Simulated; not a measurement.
**HfO2: a O vacancy**

What does a O vacancy do to the electrons of HfO2 (P2_1/c host)? The defect is relaxed in a supercell and its densities are compared with the perfect crystal's.

Computed with an electronic-structure code (DFT PBE, scalar-relativistic, plane waves, PAW, unless a step's input says otherwise).

## Step 1: The system as given

It takes space group P2_1/c (No. 14, monoclinic). The conventional cell has a = 5.118 Å, b = 5.186 Å, c = 5.284 Å, α = 90.00°, β = 99.35°, γ = 90.00°. Around Hf (site symmetry 1) lie 7 O at 2.03 to 2.25 Å. O (site symmetry 1) has 4 Hf at 2.14 to 2.25 Å in its first shell of neighbours. O (site symmetry 1) is surrounded by 3 Hf at 2.03 to 2.12 Å.

As a file:

```
CELL_PARAMETERS angstrom
4.25934 -5.18570 5.21387
-4.25934 -5.18570 -5.21387
5.97666 5.18570 -5.21387
ATOMIC_POSITIONS crystal
Hf 0.11790 0.87615 0.03375
Hf 0.11790 0.37615 0.53375
Hf 0.61790 0.37615 0.03375
Hf 0.61790 0.87615 0.53375
Hf 0.59240 0.58415 0.71625
Hf 0.59240 0.08415 0.21625
Hf 0.09240 0.08415 0.71625
Hf 0.09240 0.58415 0.21625
Hf 0.38210 0.12385 0.46625
Hf 0.38210 0.62385 0.96625
Hf 0.88210 0.62385 0.46625
Hf 0.88210 0.12385 0.96625
Hf 0.90760 0.41585 0.78375
Hf 0.90760 0.91585 0.28375
Hf 0.40760 0.91585 0.78375
Hf 0.40760 0.41585 0.28375
O 0.34530 0.88090 0.98430
O 0.34530 0.38090 0.48430
O 0.84530 0.38090 0.98430
O 0.84530 0.88090 0.48430
O 0.14660 0.86100 0.26570
O 0.14660 0.36100 0.76570
O 0.64660 0.36100 0.26570
O 0.64660 0.86100 0.76570
O 0.15470 0.11910 0.51570
O 0.15470 0.61910 0.01570
O 0.65470 0.61910 0.51570
O 0.65470 0.11910 0.01570
O 0.35340 0.13900 0.23430
O 0.35340 0.63900 0.73430
O 0.85340 0.63900 0.23430
O 0.85340 0.13900 0.73430
O 0.87130 0.66085 0.86375
O 0.87130 0.16085 0.36375
O 0.37130 0.16085 0.86375
O 0.37130 0.66085 0.36375
O 0.54710 0.50755 0.88625
O 0.54710 0.00755 0.38625
O 0.04710 0.00755 0.88625
O 0.04710 0.50755 0.38625
O 0.62870 0.33915 0.63625
O 0.62870 0.83915 0.13625
O 0.12870 0.83915 0.63625
O 0.12870 0.33915 0.13625
O 0.95290 0.49245 0.61375
O 0.95290 0.99245 0.11375
O 0.45290 0.99245 0.61375
O 0.45290 0.49245 0.11375
```

The runs take a perfect supercell of 48 atoms; the defect goes to fractional position (0.345, 0.881, 0.984).

## Step 2: The perfect supercell

input.yaml reads:

```yaml
crystal:
  lattice:
    - [4.259337, -5.1857, 5.213867]
    - [-4.259337, -5.1857, -5.213867]
    - [5.976663, 5.1857, -5.213867]
  atoms:
    - { symbol: Hf, position: [0.1179, 0.87615, 0.03375] }
    - { symbol: Hf, position: [0.1179, 0.37615, 0.53375] }
    - { symbol: Hf, position: [0.6179, 0.37615, 0.03375] }
    - { symbol: Hf, position: [0.6179, 0.87615, 0.53375] }
    - { symbol: Hf, position: [0.5924, 0.58415, 0.71625] }
    - { symbol: Hf, position: [0.5924, 0.08415, 0.21625] }
    - { symbol: Hf, position: [0.0924, 0.08415, 0.71625] }
    - { symbol: Hf, position: [0.0924, 0.58415, 0.21625] }
    - { symbol: Hf, position: [0.3821, 0.12385, 0.46625] }
    - { symbol: Hf, position: [0.3821, 0.62385, 0.96625] }
    - { symbol: Hf, position: [0.8821, 0.62385, 0.46625] }
    - { symbol: Hf, position: [0.8821, 0.12385, 0.96625] }
    - { symbol: Hf, position: [0.9076, 0.41585, 0.78375] }
    - { symbol: Hf, position: [0.9076, 0.91585, 0.28375] }
    - { symbol: Hf, position: [0.4076, 0.91585, 0.78375] }
    - { symbol: Hf, position: [0.4076, 0.41585, 0.28375] }
    - { symbol: O, position: [0.3453, 0.8809, 0.9843] }
    - { symbol: O, position: [0.3453, 0.3809, 0.4843] }
    - { symbol: O, position: [0.8453, 0.3809, 0.9843] }
    - { symbol: O, position: [0.8453, 0.8809, 0.4843] }
    - { symbol: O, position: [0.1466, 0.861, 0.2657] }
    - { symbol: O, position: [0.1466, 0.361, 0.7657] }
    - { symbol: O, position: [0.6466, 0.361, 0.2657] }
    - { symbol: O, position: [0.6466, 0.861, 0.7657] }
    - { symbol: O, position: [0.1547, 0.1191, 0.5157] }
    - { symbol: O, position: [0.1547, 0.6191, 0.0157] }
    - { symbol: O, position: [0.6547, 0.6191, 0.5157] }
    - { symbol: O, position: [0.6547, 0.1191, 0.0157] }
    - { symbol: O, position: [0.3534, 0.139, 0.2343] }
    - { symbol: O, position: [0.3534, 0.639, 0.7343] }
    - { symbol: O, position: [0.8534, 0.639, 0.2343] }
    - { symbol: O, position: [0.8534, 0.139, 0.7343] }
    - { symbol: O, position: [0.8713, 0.66085, 0.86375] }
    - { symbol: O, position: [0.8713, 0.16085, 0.36375] }
    - { symbol: O, position: [0.3713, 0.16085, 0.86375] }
    - { symbol: O, position: [0.3713, 0.66085, 0.36375] }
    - { symbol: O, position: [0.5471, 0.50755, 0.88625] }
    - { symbol: O, position: [0.5471, 0.00755, 0.38625] }
    - { symbol: O, position: [0.0471, 0.00755, 0.88625] }
    - { symbol: O, position: [0.0471, 0.50755, 0.38625] }
    - { symbol: O, position: [0.6287, 0.33915, 0.63625] }
    - { symbol: O, position: [0.6287, 0.83915, 0.13625] }
    - { symbol: O, position: [0.1287, 0.83915, 0.63625] }
    - { symbol: O, position: [0.1287, 0.33915, 0.13625] }
    - { symbol: O, position: [0.9529, 0.49245, 0.61375] }
    - { symbol: O, position: [0.9529, 0.99245, 0.11375] }
    - { symbol: O, position: [0.4529, 0.99245, 0.61375] }
    - { symbol: O, position: [0.4529, 0.49245, 0.11375] }
basis:
  ecutwfc: 420
  fft_grid_basis: typed
kpoints:
  mp_grid: { grid: [2, 2, 2] }
hamiltonian:
  xc: pbe
  pseudopotentials: { kind: paw }
scf:
  occupations: { method: gaussian, width: 0.05 }
output:
  forces: true
  stress: false
  eigenvalues: true
  bader: false
  write_density: true
  volumetric_format: npy
```

Run with:

```
$ dft run input.yaml --threads 4 --pin off --max-ram 10240MiB --backend cpu --events-out ev --progress --plain --runs-dir out
```

Output, shortened:

```text
Warning: RAYON_NUM_THREADS=4 ignored (pool sized by the plan → 4); use --threads N
[...]
Pseudopotentials: kind: paw
Pseudopotential: Hf, paw, valence charge 26, recommended cutoff 420 eV (normal), Hf.paw
Pseudopotential: O, paw, valence charge 6, recommended cutoff 420 eV (normal), O.paw
Functional definition: PBE
[...]
Crystal: 48 atoms, lattice volume = 553.513 Å³
Basis set: ecut = 420 eV, 10821 PW (Γ), exchange–correlation on 120×120×128 points (8 copies of the dense FFT grid, shifted against one another)
Bands: 365, of which v1, the nominal top of the filled ones, is band 304 counted from 1 (303 counted from 0)
Symmetry: 16 space group operations
Space group: P21/c (ITA 14), of the structure as read, at distance tolerance 8.2e-5 Å
[...]
SCF iter   9: F=-269786.525587 eV  HF=-269786.525587 eV  |F-HF|=6.00e-9  |Δ(HF+E_count)|=   1.91e-8  Δρ=9.22e-7  dr2=6.68e-9  ethr=1.64e-11  ⟨swp⟩=5.0  Hψ=7388  notcnv=0
[...]
SCF converged after 9 iterations
Free energy (F): -269786.525587 eV
[...]
E sigma→0 (E₀):  -269786.525587 eV
Fermi energy:    16.198265 eV
[...]
--- Forces (eV/Å), atoms counted from 1 ---
  atom   1  Hf     0.20656452    -0.00516081     0.09170647
  atom   2  Hf     0.20656452    -0.00516081     0.09170647
  atom   3  Hf     0.20656452    -0.00516081     0.09170647
  atom   4  Hf     0.20656452    -0.00516081     0.09170647
  atom   5  Hf    -0.20656452    -0.00516081    -0.09170647
  atom   6  Hf    -0.20656452    -0.00516081    -0.09170647
  atom   7  Hf    -0.20656452    -0.00516081    -0.09170647
  atom   8  Hf    -0.20656452    -0.00516081    -0.09170647
[...]
--- Band table (eV; the first three rows and the last of 6) ---
[...]
```

Run time: 59 s. Hardware: 4 threads of Arm Neoverse N1, shared host; peak memory 3.9 GiB.

## Step 3: Relaxing the defect cell

Atoms within 3.2 Å of the site are nudged at random by about 0.03 Å, and the nearest get small starting moments, so that symmetry and spin can break.

input.yaml reads:

```yaml
crystal:
  lattice:
    - [4.259337, -5.1857, 5.213867]
    - [-4.259337, -5.1857, -5.213867]
    - [5.976663, 5.1857, -5.213867]
  atoms:
    - { symbol: Hf, position: [0.1214161866, 0.8823829541, 0.0338149601], spin: 0.5 }
    - { symbol: Hf, position: [0.1179, 0.37615, 0.53375] }
    - { symbol: Hf, position: [0.6179, 0.37615, 0.03375] }
    - { symbol: Hf, position: [0.6179, 0.87615, 0.53375] }
    - { symbol: Hf, position: [0.5924, 0.58415, 0.71625] }
    - { symbol: Hf, position: [0.5899018413, 0.0826879879, 0.2122991258], spin: 0.5 }
    - { symbol: Hf, position: [0.0924, 0.08415, 0.71625] }
    - { symbol: Hf, position: [0.0924, 0.58415, 0.21625] }
    - { symbol: Hf, position: [0.3821, 0.12385, 0.46625] }
    - { symbol: Hf, position: [0.3880083054, 0.622973593, 0.9650316465], spin: 0.5 }
    - { symbol: Hf, position: [0.8821, 0.62385, 0.46625] }
    - { symbol: Hf, position: [0.8821, 0.12385, 0.96625] }
    - { symbol: Hf, position: [0.9076, 0.41585, 0.78375] }
    - { symbol: Hf, position: [0.9076, 0.91585, 0.28375] }
    - { symbol: Hf, position: [0.4028474003, 0.9060286274, 0.7817380757], spin: 0.5 }
    - { symbol: Hf, position: [0.4076, 0.41585, 0.28375] }
    - { symbol: O, position: [0.3453, 0.3809, 0.4843] }
    - { symbol: O, position: [0.8453, 0.3809, 0.9843] }
    - { symbol: O, position: [0.8453, 0.8809, 0.4843] }
    - { symbol: O, position: [0.1466, 0.861, 0.2657] }
    - { symbol: O, position: [0.1466, 0.361, 0.7657] }
    - { symbol: O, position: [0.6466, 0.361, 0.2657] }
    - { symbol: O, position: [0.6466, 0.861, 0.7657] }
    - { symbol: O, position: [0.1547, 0.1191, 0.5157] }
    - { symbol: O, position: [0.1539624962, 0.6162471606, 0.0176701552] }
    - { symbol: O, position: [0.6547, 0.6191, 0.5157] }
    - { symbol: O, position: [0.6599667066, 0.1267682719, 0.0220142529] }
    - { symbol: O, position: [0.3558746381, 0.1419263813, 0.2332723836] }
    - { symbol: O, position: [0.3566460264, 0.639167045, 0.739779918] }
    - { symbol: O, position: [0.8534, 0.639, 0.2343] }
    - { symbol: O, position: [0.8534, 0.139, 0.7343] }
    - { symbol: O, position: [0.8713, 0.66085, 0.86375] }
    - { symbol: O, position: [0.8713, 0.16085, 0.36375] }
    - { symbol: O, position: [0.3771452494, 0.1651907912, 0.8651811154] }
    - { symbol: O, position: [0.3713, 0.66085, 0.36375] }
    - { symbol: O, position: [0.5471, 0.50755, 0.88625] }
    - { symbol: O, position: [0.5471, 0.00755, 0.38625] }
    - { symbol: O, position: [0.0453286081, 0.0075769551, 0.8876783555] }
    - { symbol: O, position: [0.0471, 0.50755, 0.38625] }
    - { symbol: O, position: [0.6287, 0.33915, 0.63625] }
    - { symbol: O, position: [0.6314701392, 0.8403345906, 0.137128881] }
    - { symbol: O, position: [0.1390281498, 0.851676284, 0.6417181928] }
    - { symbol: O, position: [0.1287, 0.33915, 0.13625] }
    - { symbol: O, position: [0.9529, 0.49245, 0.61375] }
    - { symbol: O, position: [0.9529, 0.99245, 0.11375] }
    - { symbol: O, position: [0.4529, 0.99245, 0.61375] }
    - { symbol: O, position: [0.4529, 0.49245, 0.11375] }
magnetization:
  spin_polarized: true
basis:
  ecutwfc: 420
  fft_grid_basis: typed
kpoints:
  mp_grid: { grid: [2, 2, 2] }
hamiltonian:
  xc: pbe
  pseudopotentials: { kind: paw }
scf:
  occupations: { method: gaussian, width: 0.05 }
output:
  forces: true
  stress: false
  eigenvalues: false
  bader: false
  write_density: false
  volumetric_format: npy
  populations: true
relax:
  adjacent_minimum: "off"
  max_steps: 30
  f_tol: 0.05
```

Run with:

```
$ dft run input.yaml --threads 4 --pin off --max-ram 10240MiB --backend cpu --events-out ev --progress --plain --runs-dir out
```

Output:

```text
settings of this run that can trade accuracy for cost: output.eigenvalues: false. Do not mix this run's numbers with those of runs without the same settings; the input reference describes each key
Warning: RAYON_NUM_THREADS=4 ignored (pool sized by the plan → 4); use --threads N
Engine: dft, aarch64-unknown-linux-gnu
[... 4 set-up lines as earlier in the session ...]
  parameter kappa = 0.804
  parameter beta = 0.06672455060314922
  exchange = pbe_x(kappa = kappa, mu = beta*pi^2/3)
  correlation = pbe_c(beta = beta)
Crystal: 47 atoms, lattice volume = 553.513 Å³
Basis set: ecut = 420 eV, 10821 PW (Γ), exchange–correlation on 120×120×128 points (8 copies of the dense FFT grid, shifted against one another)
Bands: 363, of which v1, the nominal top of the filled ones, is band 301 counted from 1 (300 counted from 0)
Symmetry: 1 space group operations
Space group: P1 (ITA 1), of the structure as read, at distance tolerance 8.2e-5 Å
Magnetic group: BNS 1.1 (UNI 1), of the structure as read, at distance tolerance 8.2e-5 Å
k-points: 8
Non-local potential: Hf, projectors of the file, l = 0: 3, l = 1: 2, l = 2: 2, l = 3: 3
Non-local potential: O, projectors of the file, l = 0: 2, l = 1: 2, l = 2: 1
PAW form: soft (Blöchl's): semilocal exchange-correlation on the pseudo side does not see the compensation charge
PAW one-centre angular grid: Hf, 590 points (default); XC on 64 Gauss nodes
PAW one-centre angular grid: O, 110 points (default); XC on 64 Gauss nodes
Initial density: superposition of atomic densities (chi_scale 0.1, normalization cell, long waves kept (reshape's long-wave potential 0.24 eV rms))
Starting moments: Σ|m| = 2 μB on 4 of 47 sites
Initial wavefunctions: pseudopotential atomic-orbital guess
Functional: x = pbe(κ = 0.804, μ = 0.2195149727645171), c = pbe(β = 0.06672455060314922)
SCF iter   1: F=—  HF=-269225.107209 eV  |F-HF|=—  |Δ(HF+E_count)|=         —  Δρ=4.22e-2 (↑4.10e-2 ↓4.22e-2)  dr2=3.67e1  dr2_m=8.13e-2  M=0.000 μB ∫|m|=0.705 μB  β_m=0.30  ethr=3.10e-3  ⟨swp⟩=5.0  Hψ=17377  notcnv=0  defer=507
Mixer restart at iter 1: flushing history
preconditioner: auto → Resta (q_TF=auto, 2.767 Å⁻¹)  ε∞=5.0  [insulator: Δε(μ)=1.812 eV  Ē_g=18.891 eV  σ=0.050 eV  W_gap=1.00  n_scr=202 (ndim 8)  ℏωp=37.7 eV  f_vac=0.007  D(μ)=0.00/eV (n_scr^D=0)  ε∞_Penn≈5.0]
spin=Collinear: Resta preconditioning applied to the charge; magnetization (m = ρ↑ − ρ↓) channel mixes plain (no charge-response kernel on spin).
SCF iter   2: F=—  HF=-269219.340617 eV  |F-HF|=—  |Δ(HF+E_count)|=    5.77e0  Δρ=2.77e-2 (↑2.64e-2 ↓2.77e-2)  dr2=1.64e1  dr2_m=4.51e-2  M=0.000 μB ∫|m|=0.516 μB  β_m=0.52  ethr=3.10e-3  ⟨swp⟩=3.0  Hψ=11332  notcnv=0  defer=908
SCF iter   3: F=—  HF=-269215.341076 eV  |F-HF|=—  |Δ(HF+E_count)|=    4.00e0  Δρ=1.07e-2 (↑1.03e-2 ↓1.07e-2)  dr2=2.70e0  dr2_m=4.80e-3  M=0.000 μB ∫|m|=0.210 μB  β_m=0.54  ethr=2.72e-3  ⟨swp⟩=2.0  Hψ=7290  notcnv=0  defer=908
SCF iter   4: F=—  HF=-269214.878473 eV  |F-HF|=—  |Δ(HF+E_count)|=   4.63e-1  Δρ=3.78e-3 (↑3.72e-3 ↓3.78e-3)  dr2=2.77e-1  dr2_m=8.40e-4  M=0.000 μB ∫|m|=0.056 μB  β_m=0.77  ethr=4.48e-4  ⟨swp⟩=2.6  Hψ=11640  notcnv=0  defer=892
SCF iter   5: F=—  HF=-269215.024452 eV  |F-HF|=—  |Δ(HF+E_count)|=         —  Δρ=1.64e-3 (↑1.64e-3 ↓1.55e-3)  dr2=6.26e-2  dr2_m=3.20e-5  M=0.000 μB ∫|m|=0.012 μB  β_m=0.77  ethr=4.61e-5  ⟨swp⟩=2.0  Hψ=10548  notcnv=0  defer=892
Mixer restart at iter 5: flushing history
SCF iter   6: F=—  HF=-269215.022711 eV  |F-HF|=—  |Δ(HF+E_count)|=   1.74e-3  Δρ=1.18e-3 (↑1.15e-3 ↓1.18e-3)  dr2=2.15e-2  dr2_m=6.00e-6  M=0.000 μB ∫|m|=0.006 μB  β_m=0.63  ethr=1.04e-5  ⟨swp⟩=2.0  Hψ=10706  notcnv=0  defer=892
[... 104 lines left out ...]
    - { symbol: O, position: [0.3441893814965921, 0.3809780814343766, 0.4832685943714124] }
    - { symbol: O, position: [0.845388741730273, 0.38133692474469516, 0.9837313883587758] }
    - { symbol: O, position: [0.844946527163461, 0.8810639441417003, 0.48334516754407486] }
    - { symbol: O, position: [0.14835616637621246, 0.8611690215735368, 0.26693870889593607] }
    - { symbol: O, position: [0.146897386836795, 0.3607567848717661, 0.7667702006055318] }
    - { symbol: O, position: [0.6484534860865837, 0.36205622820986477, 0.26731017899689546] }
    - { symbol: O, position: [0.6480461808113838, 0.8609842136456852, 0.7671062968993501] }
    - { symbol: O, position: [0.1576029989978625, 0.11880175879878392, 0.5183248528728045] }
    - { symbol: O, position: [0.1589188392796953, 0.625732461021975, 0.014981757034484539] }
    - { symbol: O, position: [0.6563475038963884, 0.6197508325163864, 0.5173405705339605] }
    - { symbol: O, position: [0.6553565774460028, 0.11845864352211671, 0.017484551141867755] }
    - { symbol: O, position: [0.35270080459982206, 0.13615579103769107, 0.22861057820775854] }
    - { symbol: O, position: [0.3516928967120627, 0.6433528669964726, 0.7381875101083962] }
    - { symbol: O, position: [0.8532948245569603, 0.6396721075121607, 0.233580783127078] }
    - { symbol: O, position: [0.8526322152760399, 0.13885231874768122, 0.7334288785860388] }
    - { symbol: O, position: [0.8670180911489395, 0.6607972221727869, 0.8659528407735971] }
    - { symbol: O, position: [0.8690333063664772, 0.1606581527908931, 0.3655225375357031] }
    - { symbol: O, position: [0.36690220800189205, 0.16068857436533687, 0.8691871697449827] }
    - { symbol: O, position: [0.36740977321747076, 0.6612779626829853, 0.3666066484591988] }
    - { symbol: O, position: [0.5449631409357687, 0.49985632108785094, 0.8832389948638966] }
    - { symbol: O, position: [0.5449972159416644, 0.00017073831151152852, 0.38368834223205184] }
    - { symbol: O, position: [0.045540083550396016, 9.418356091134283e-5, 0.883995180702717] }
    - { symbol: O, position: [0.046694492635353566, 0.5023945408247561, 0.3847892398893767] }
    - { symbol: O, position: [0.6332333145990842, 0.339038549045649, 0.6332812755861241] }
    - { symbol: O, position: [0.6327762102537224, 0.8399868699695989, 0.13168393641148038] }
    - { symbol: O, position: [0.13346577417270722, 0.8385241216589795, 0.6374753238712382] }
    - { symbol: O, position: [0.13429241408635997, 0.34027632879360215, 0.13268056329597597] }
    - { symbol: O, position: [0.9532300116302829, 0.4968721978508948, 0.613987016086865] }
    - { symbol: O, position: [0.9584853891019712, 1.0014456548999315, 0.11766343856930819] }
    - { symbol: O, position: [0.4566969060978691, 1.0009585020289884, 0.6175366476685358] }
    - { symbol: O, position: [0.4578173387944511, 0.5017857941645095, 0.11855811169083862] }
--- Löwdin populations: 47 sites ---
  site symbol       q [e]    m [muB]
     0     Hf     24.7442     0.0000
     1     Hf     24.5818     0.0000
     2     Hf     24.5803    -0.0000
     3     Hf     24.5811    -0.0000
     4     Hf     24.5788    -0.0000
     5     Hf     24.7828     0.0000
     6     Hf     24.5796    -0.0000
     7     Hf     24.5805    -0.0000
     8     Hf     24.5793    -0.0000
     9     Hf     24.7582     0.0000
    10     Hf     24.5781    -0.0000
    11     Hf     24.5771     0.0000
    12     Hf     24.5794     0.0000
    13     Hf     24.5808     0.0000
    14     Hf     24.7039    -0.0000
    15     Hf     24.5796     0.0000
    16      O      6.6886    -0.0000
    17      O      6.6864     0.0000
    18      O      6.6849     0.0000
    19      O      6.6816    -0.0000
    20      O      6.6851     0.0000
    21      O      6.6838     0.0000
    22      O      6.6843     0.0000
    23      O      6.6852     0.0000
    24      O      6.6663     0.0000
    25      O      6.6827     0.0000
    26      O      6.6766    -0.0000
    27      O      6.6720    -0.0000
    28      O      6.6774    -0.0000
    29      O      6.6846    -0.0000
    30      O      6.6831     0.0000
    31      O      6.6445     0.0000
    32      O      6.6455     0.0000
    33      O      6.6403     0.0000
    34      O      6.6435    -0.0000
    35      O      6.6476     0.0000
    36      O      6.6383    -0.0000
    37      O      6.6413    -0.0000
    38      O      6.6412     0.0000
    39      O      6.6415     0.0000
    40      O      6.6247    -0.0000
    41      O      6.6420     0.0000
    42      O      6.6455    -0.0000
    43      O      6.6385    -0.0000
    44      O      6.6452    -0.0000
    45      O      6.6497    -0.0000
    46      O      6.6466    -0.0000
  spilling = 0.002585 (of n_electrons = 602.000000)
settings of this run that can trade accuracy for cost: output.eigenvalues: false. Do not mix this run's numbers with those of runs without the same settings; the input reference describes each key
```

Wall time 11 min (4 threads of Arm Neoverse N1, shared host); peak memory 5.1 GiB.

| step | energy from step 1 (eV) | largest force component (eV/Å) |
| --- | --- | --- |
| 1 | 0.000 | 1.780 |
| 2 | -0.361 | 0.648 |
| 3 | -0.543 | 0.118 |
| 4 | -0.553 | 0.042 |

[end of part 1 of 3]
